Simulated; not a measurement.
# NaSr2OsO6, space group Fm-3m: a band structure

Program: an electronic-structure code through its Python package.

Run as a notebook:

```python
from dataclasses import dataclass

import dft as az
import numpy as np
```

```python
@dataclass(frozen=True)
class Options:
    ecut: int = 510
    smearing_width: float = 0.15
    tolerance: float = 1e-08
    n_empty: int = 8


cfg = Options()

lattice = az.Lattice.of(
    [0.0, 4.09288, 4.09288],
    [4.09288, 0.0, 4.09288],
    [4.09288, 4.09288, 0.0],
)
sites = [
    ("Na", [0.5, 0.5, 0.5]),
    ("Sr", [0.25, 0.25, 0.25]),
    ("Sr", [0.75, 0.75, 0.75]),
    ("Os", [0.0, 0.0, 0.0]),
    ("O", [0.768221, 0.231779, 0.231779]),
    ("O", [0.231779, 0.768221, 0.768221]),
    ("O", [0.231779, 0.768221, 0.231779]),
    ("O", [0.768221, 0.231779, 0.768221]),
    ("O", [0.231779, 0.231779, 0.768221]),
    ("O", [0.768221, 0.768221, 0.231779]),
]
crystal = az.Crystal(lattice=lattice)
for symbol, position in sites:
    crystal = crystal.atom(symbol, position)
```

```python
len(crystal.resolved().sites)
```

    10

```python
# high-symmetry points in fractions of the reciprocal vectors
path = [
    ("K", (0.375, 0.375, 0.75)),
    ("G", (0.0, 0.0, 0.0)),
    ("L", (0.5, 0.5, 0.5)),
    ("W", (0.5, 0.25, 0.75)),
    ("X", (0.5, 0.0, 0.5)),
]
setup = (
    crystal.calculation()
    .basis(cfg.ecut)
    .kpoints(6, center="gamma")
    .occupations(az.OccupationsMethod.FERMI_DIRAC, width=cfg.smearing_width)
    .scf(tolerance=cfg.tolerance)
    .band_structure([point for _, point in path], intervals=6)
    .scf(extra_bands=cfg.n_empty)
)
outcome = setup.run(threads=1, pin="off")
r = outcome.report
```

    

```python
r["published_state_doubts"]
```

    []

```python
r["kweights"]
```

    [0.004629629629629629, 0.037037037037037035, 0.037037037037037035, 0.018518518518518517,
     0.027777777777777776, 0.1111111111111111, 0.1111111111111111, 0.1111111111111111,
     0.05555555555555555, 0.027777777777777776, 0.1111111111111111, 0.05555555555555555,
     0.013888888888888888, 0.1111111111111111, 0.1111111111111111, 0.05555555555555555]

```python
n_atoms = len(r["lattice"]["sites"])
print("F =", round(r["free_energy_ev"], 4), "eV for", n_atoms, "atoms")
print("E(sigma -> 0) =", round(r["energy_sigma0_ev"], 4), "eV, TS =", round(r["entropy_ts_ev"], 5), "eV")
print("closed by", r["closed_by"], "after", r["n_iterations"], "iterations")
```

    F = -23368.7871 eV for 10 atoms
    E(sigma -> 0) = -23368.6388 eV, TS = 0.29677 eV
    closed by deck_thresholds after 9 iterations

```python
terms = r["components"]
{name: round(terms[name], 3) for name in ("e_kinetic", "e_hartree", "e_xc", "e_local", "e_nonlocal")}
```

    {'e_kinetic': 2208.931,
     'e_hartree': 2195.671,
     'e_xc': -1092.985,
     'e_local': -6287.726,
     'e_nonlocal': 807.386}

```python
bands = outcome.band_structure()
fermi = bands.fermi_energy_ev
for spin, channel in enumerate(bands.channels):
    print("channel", spin, "- computed levels within 6 eV of the Fermi level")
    for i, (label, _) in enumerate(path):
        levels = channel.eigenvalues_ev[i * 6] - fermi
        print(f"  {label:3s}", " ".join(f"{e:7.3f}" for e in levels if abs(e) < 6))
```

    channel 0 - computed levels within 6 eV of the Fermi level
      K    -5.145  -3.955  -3.685  -3.640  -2.951  -2.849  -2.817  -2.696  -2.552  -2.071  -2.059  -2.011  -1.532  -0.005   0.611   0.687   4.657   5.578   5.656   5.730   5.937
      G    -3.934  -3.934  -3.934  -2.368  -2.368  -2.368  -1.827  -1.827  -1.827  -1.310  -1.310  -1.310   0.070   0.070   0.070   3.849   3.948   3.948   5.293   5.293   5.293
      L    -5.205  -4.476  -3.482  -3.482  -3.246  -2.995  -2.995  -2.124  -1.990  -1.990  -1.856  -1.856  -1.599   0.140   0.383   0.383   5.251   5.251   5.580   5.670   5.704   5.704
      W    -5.137  -3.769  -3.741  -3.741  -2.943  -2.943  -2.680  -2.566  -2.566  -2.324  -2.238  -1.710  -1.710   0.285   0.285   0.780   4.707   5.500   5.817   5.817
      X    -5.118  -3.869  -3.869  -3.655  -2.958  -2.910  -2.769  -2.769  -2.231  -2.231  -2.064  -2.064  -1.376  -0.302   0.787   0.787   4.375   5.395   5.419   5.770

Notes:
- Absolute energies stand on the zero of these potentials, so only differences at equal settings mean something. A total without «per atom» is that of the cell as typed.
- The cell holds an odd number of electrons and is run without spin, so a magnetic state may lie lower.
- The energy terms are those on the plane-wave grid, with the one-centre PAW part apart; the terms shown are only some of the summands, so they needn't add up to F.
- The computed bands are complete only to about 5.3 eV above the Fermi level.
- The mesh is modest for a metal, so energies can be off by several to tens of meV an atom and pressures by half a GPa or more; differences at equal mesh fare better.
- No functional is typed, so the default, PBE, holds.
- The structure comes from a database of computed cells and needn't be a stable or known phase.
- Gaps and levels are Kohn-Sham values on a finite set of k-points, without spin-orbit coupling.
- The whole script took 21 s on 1 thread of Intel(R) Xeon(R) Platinum 8375C CPU @ 2.90GHz (Ice Lake), on a shared host, peak memory 0.54 GiB.

(Lines on the test bed's own set-up are left out of the output.)
